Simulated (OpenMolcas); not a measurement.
# Zr²⁺ among point charges: CASSCF levels and susceptibility

How does a field of 6 point charges split the states of Zr²⁺, and what χT follows?

Method: state-averaged CASSCF, spin-orbit coupling by RASSI with atomic mean-field integrals. Code: OpenMolcas 26.06.

1 further run of the same task is left out (it didn't finish).

## 1. The system

* Species: Zr²⁺ (zirconium, Z = 40, 38 electrons)
* Basis: ANO-RCC-VDZP [6s5p3d1f], 43 functions
* Scalar Hamiltonian: DKH2, point nucleus
* Inactive shells: 1s 2s 2p 3s 3p 3d 4s 4p
* Active space: 2 electrons in 5 orbitals (4d)
* Some configurations of this space: 4d²
* Orbitals: optimised for each spin and parity, averaged over all roots

The outer shells:

4d2
```
4d [↑ ][↑ ][  ][  ][  ]
```

The ion sits among 6 point charges of -0.85 e arranged as a trigonal antiprism (D3d), 1.83 Å from the ion, with a polar angle of 49.3° against the regular 54.74°. The active orbitals were held to one l.

Each step is its own input file, run in one work folder so that later steps find the files of earlier ones. Labels, J, g values, rates, χT and fits are worked out afterwards by a script from the matrices that RASSI stores. The input lists half of the charges; inversion (Group=XYZ) makes the rest.

## 2. One- and two-electron integrals

Input file a.inp:

```
&GATEWAY
Coord
1

Zr 0.0 0.0 0.0
Basis=ANO-RCC-VDZP
Group=XYZ
NoMove
AngMom=0.0 0.0 0.0
AMFI
XField
3 Angstrom 0
0.000000 1.386595 1.194259 -0.850000
1.200827 -0.693298 1.194259 -0.850000
1.200827 0.693298 -1.194259 -0.850000
&SEWARD
```

The program printed:

```text
Basis set label: ZR.ANO-RCC...6S5P3D1F.

      Electronic valence basis set:
      ------------------
      Associated Effective Charge  40.000000 au
      Associated Actual Charge     40.000000 au
      Nuclear Model: Point charge

      Shell  nPrim  nBasis  Cartesian Spherical Contaminant
         s      21       6        X
         p      18       5        X
         d      13       3                 X
         f       6       1                 X
                  Relativistic Douglas-Kroll-Hess integrals:
                    - DKH order of Hamiltonian: 2
                    - DKH order of Properties : 0
                  Atomic mean-field integrals
```

## 3. Reference wave functions, triplets of even parity, 10 roots

Input file a.inp:

```
&RASSCF
FileOrb=start.orb
Symmetry=1
Spin=3
nActEl=2 0 0
Inactive=9 9
Ras2=5 0
CIRoot=10 10 1
SDav=10
CIMx=300
Iter=120 100
PrWF=0.3
OrbListing=Nothing
MaxOrb=0
SupSym
1
15 4 5 6 7 8 10 11 12 13 14 17 18 19 20 21
0
>>> COPY $Project.JobIph JOB001
```

start.orb holds the contracted functions of the basis, ordered by shell, or the orbitals of the step before.

The program printed (excerpt; [...] marks lines left out):

```text
[...]
      Number of active orbitals                  5
[...]
      Spin quantum number                      1.0
[...]
      Active orbitals                            5   0
[...]
      Number of CSFs                            10
      Number of root(s) required                10
[...]
      Convergence after  7 iterations
[...]
      Natural orbitals and occupation numbers for root  1
      sym 1:   0.999920   0.999920  -0.000000   0.000080   0.000080
      Natural orbitals and occupation numbers for root  2
      sym 1:   0.003252   0.996748  -0.000000   0.003252   0.996748
      Natural orbitals and occupation numbers for root  3
      sym 1:  -0.000000   0.996748   0.996748   0.003252   0.003252
::    RASSCF root number  1 Total energy:  -3598.24382865
::    RASSCF root number  2 Total energy:  -3598.22494262
::    RASSCF root number  3 Total energy:  -3598.22494261
[...]
::    RASSCF root number  7 Total energy:  -3598.13608149
::    RASSCF root number  8 Total energy:  -3598.10098895
::    RASSCF root number  9 Total energy:  -3598.10098888
::    RASSCF root number 10 Total energy:  -3598.05382723
```

## 4. CASSCF: singlets of even parity, 15 roots

Input file a.inp:

```
&RASSCF
FileOrb=start.orb
Symmetry=1
Spin=1
nActEl=2 0 0
Inactive=9 9
Ras2=5 0
CIRoot=15 15 1
SDav=15
CIMx=300
Iter=120 100
PrWF=0.3
OrbListing=Nothing
MaxOrb=0
SupSym
1
15 4 5 6 7 8 10 11 12 13 14 17 18 19 20 21
0
>>> COPY $Project.JobIph JOB002
```

The program printed (excerpt; [...] marks lines left out):

```text
[...]
      Number of active orbitals                  5
[...]
      Spin quantum number                      0.0
[...]
      Active orbitals                            5   0
[...]
      Number of CSFs                            15
      Number of root(s) required                15
[...]
      Convergence after  7 iterations
[...]
      Natural orbitals and occupation numbers for root  1
      sym 1:   0.998750   0.998750   0.001242   0.000000   0.001258
      Natural orbitals and occupation numbers for root  2
      sym 1:   0.998740   0.998760   0.000349   0.000488   0.001663
      Natural orbitals and occupation numbers for root  3
      sym 1:   0.856272   0.856276   0.010017   0.010017   0.267419
::    RASSCF root number  1 Total energy:  -3598.21353685
::    RASSCF root number  2 Total energy:  -3598.21353685
::    RASSCF root number  3 Total energy:  -3598.19957507
[...]
::    RASSCF root number 12 Total energy:  -3598.08018397
::    RASSCF root number 13 Total energy:  -3598.01109761
::    RASSCF root number 14 Total energy:  -3598.01109761
::    RASSCF root number 15 Total energy:  -3597.96106927
```

## 5. State interaction with spin-orbit coupling

Input file a.inp:

```
&RASSI
NrOfJobIphs=2 10 15
1 2 3 4 5 6 7 8 9 10
1 2 3 4 5 6 7 8 9 10 11 12 13 14 15
IphNames
JOB001
JOB002
EJob
SpinOrbit
DIPRint=1.0
SOCoupling=1000.0
Subsets=2
Property=9
'ANGMOM' 1 'ANGMOM' 2 'ANGMOM' 3 'MLTPL  1' 1 'MLTPL  1' 2 'MLTPL  1' 3
'AMFI' 1 'AMFI' 2 'AMFI' 3
SOProperty=3
'ANGMOM' 1 'ANGMOM' 2 'ANGMOM' 3
```

The program printed (excerpt; [...] marks lines left out):

```text
SPIN-FREE ENERGIES:
  (Shifted by EMIN (a.u.) =      -3598.2438286540)
 SF State       Relative EMIN(au)   Rel lowest level(eV)    D:o, cm**(-1)      L_eff
     1             0.0000000000        0.0000000000              0.0000         2.5
     2             0.0188860335        0.5139151530           4145.0052         2.9
     3             0.0188860447        0.5139154564           4145.0077         2.9
    11             0.0302918064        0.8242820439           6648.2830         3.4
    12             0.0302918064        0.8242820439           6648.2830         3.4
    13             0.0442535865        1.2042014356           9712.5396         2.5
    14             0.0558418906        1.5195352541          12255.8784         3.0
    15             0.0558419045        1.5195356322          12255.8814         3.0
     4             0.0849568264        2.3117930173          18645.8682         3.0
     5             0.0933141898        2.5392084608          20480.0974         2.8
[...]
Eigenvalues of complex Hamiltonian:
   -----------------------------------
  (Shifted by EMIN (a.u.) =      -3598.2438286540)
 SO State       Relative EMIN(au)   Rel lowest level(eV)    D:o, cm**(-1)     J-value
     1            -0.0001491036        0.0000000000              0.0000         2.2
     2            -0.0000816131        0.0018365089             14.8124         2.1
     3            -0.0000816131        0.0018365095             14.8124         2.1
     4             0.0177023291        0.4857622314           3917.9366         2.5
     5             0.0177023291        0.4857622290           3917.9366         2.5
     6             0.0188227189        0.5162495896           4163.8337         2.6
     7             0.0188227300        0.5162498923           4163.8362         2.6
     8             0.0199084899        0.5457949229           4402.1329         2.5
     9             0.0199581209        0.5471454521           4413.0257         2.5
    10             0.0302793502        0.8280004092           6678.2737         1.8
    11             0.0302793501        0.8280004067           6678.2737         1.8
[...]
```

These steps took 5.2 s in all on 1 thread, shared host.

States without spin-orbit coupling:

| state | degeneracy | E (cm-1) | free-ion L (%) |
| --- | --- | --- | --- |
| 3A2 | 1 | 0 | F (72) |
| 3E | 2 | 4145 | F (95) |
| 1E | 2 | 6648 | G (68) |
| 1A1 | 1 | 9713 | D (61) |
| 1E | 2 | 12256 | D (55) |
| 3A1 | 1 | 18646 | F (100) |
| 3E | 2 | 20480 | F (90) |
| 3A2 | 1 | 23648 | P (63) |
| 1A1 | 1 | 24018 | G (61) |
| 1E | 2 | 27838 | D (52) |
| 1A1 | 1 | 28594 | G (75) |
| 1A2 | 1 | 29834 | G (100) |
| 3E | 2 | 31350 | P (85) |
| 1E | 2 | 35916 | G (88) |
| 3A2 | 1 | 41700 | F (91) |
| 1E | 2 | 51079 | G (51) |
| 1A1 | 1 | 62059 | S (60) |

With spin-orbit coupling:

```json
{"E (cm-1)": "0.0", "Degeneracy": "1", "Label": "A1", "2S+1": "3", "g": ""}
{"E (cm-1)": "14.8", "Degeneracy": "2", "Label": "E", "2S+1": "3", "g": "0.00 0.00 3.86"}
{"E (cm-1)": "3918", "Degeneracy": "2", "Label": "E", "2S+1": "3", "g": "0.00 0.00 0.77"}
{"E (cm-1)": "4164", "Degeneracy": "2", "Label": "E", "2S+1": "3", "g": "0.00 0.00 3.17"}
{"E (cm-1)": "4402", "Degeneracy": "1", "Label": "A2", "2S+1": "3", "g": ""}
{"E (cm-1)": "4413", "Degeneracy": "1", "Label": "A1", "2S+1": "3", "g": ""}
{"E (cm-1)": "6678", "Degeneracy": "2", "Label": "E", "2S+1": "1", "g": "0.00 0.00 5.46"}
{"E (cm-1)": "9741", "Degeneracy": "1", "Label": "A1", "2S+1": "1", "g": ""}
{"E (cm-1)": "12276", "Degeneracy": "2", "Label": "E", "2S+1": "1", "g": "0.00 0.00 3.06"}
{"E (cm-1)": "18676", "Degeneracy": "2", "Label": "E", "2S+1": "3", "g": "0.00 0.00 3.65"}
{"E (cm-1)": "18681", "Degeneracy": "1", "Label": "A2", "2S+1": "3", "g": ""}
{"E (cm-1)": "20409", "Degeneracy": "1", "Label": "A2", "2S+1": "3", "g": ""}
{"E (cm-1)": "20409", "Degeneracy": "1", "Label": "A1", "2S+1": "3", "g": ""}
{"E (cm-1)": "20513", "Degeneracy": "2", "Label": "E", "2S+1": "3", "g": "0.00 0.00 1.74"}
{"E (cm-1)": "20628", "Degeneracy": "2", "Label": "E", "2S+1": "3", "g": "0.00 0.00 5.74"}
{"E (cm-1)": "23672", "Degeneracy": "1", "Label": "A1", "2S+1": "3", "g": ""}
{"E (cm-1)": "23701", "Degeneracy": "2", "Label": "E", "2S+1": "3", "g": "0.00 0.00 4.40"}
{"E (cm-1)": "24038", "Degeneracy": "1", "Label": "A1", "2S+1": "1", "g": ""}
{"E (cm-1)": "27871", "Degeneracy": "2", "Label": "E", "2S+1": "1", "g": "0.00 0.00 2.52"}
{"E (cm-1)": "28629", "Degeneracy": "1", "Label": "A1", "2S+1": "1", "g": ""}
{"E (cm-1)": "29868", "Degeneracy": "1", "Label": "A2", "2S+1": "1", "g": ""}
{"E (cm-1)": "31259", "Degeneracy": "1", "Label": "A2", "2S+1": "3", "g": ""}
{"E (cm-1)": "31272", "Degeneracy": "1", "Label": "A1", "2S+1": "3", "g": ""}
{"E (cm-1)": "31387", "Degeneracy": "2", "Label": "E", "2S+1": "3", "g": "0.00 0.00 1.45"}
```

Principal g values are given for doublets only; a zero marks a field direction without first-order Zeeman splitting.

Powder χT (cm³ K/mol): 0.17 at 2 K, 0.42 at 5 K, 0.69 at 10 K, 0.85 at 20 K, 0.91 at 50 K, 0.92 at 100 K, 0.93 at 150 K, 0.94 at 200 K, 0.95 at 250 K, 0.95 at 300 K.

## 6. Summary of results

| quantity | value |
| --- | --- |
| method | CASSCF |
| spin-free ground state | 3A2, 1-fold in its orbital part |
| first state of the same spin within the active space | 3E at 4150 cm⁻¹ |
| lowest level | 1-fold A1 |
| next level | 14.8 cm⁻¹ |
| χT at 300 K | 0.95 cm³ K/mol |
| effective moment at 300 K | 2.76 μB |

What this shows: The spin-free ground state (3A2) comes to 72 % from free-ion F terms and keeps the highest spin of the shell. χT at 300 K is 0.95, against 1.00 cm³ K/mol for the spin alone; near agreement at one temperature doesn't show that the orbital moment is quenched. The field of point charges can differ much from that of real complexes. Point charges carry no covalency, so the field is a model and not that of real ligands.
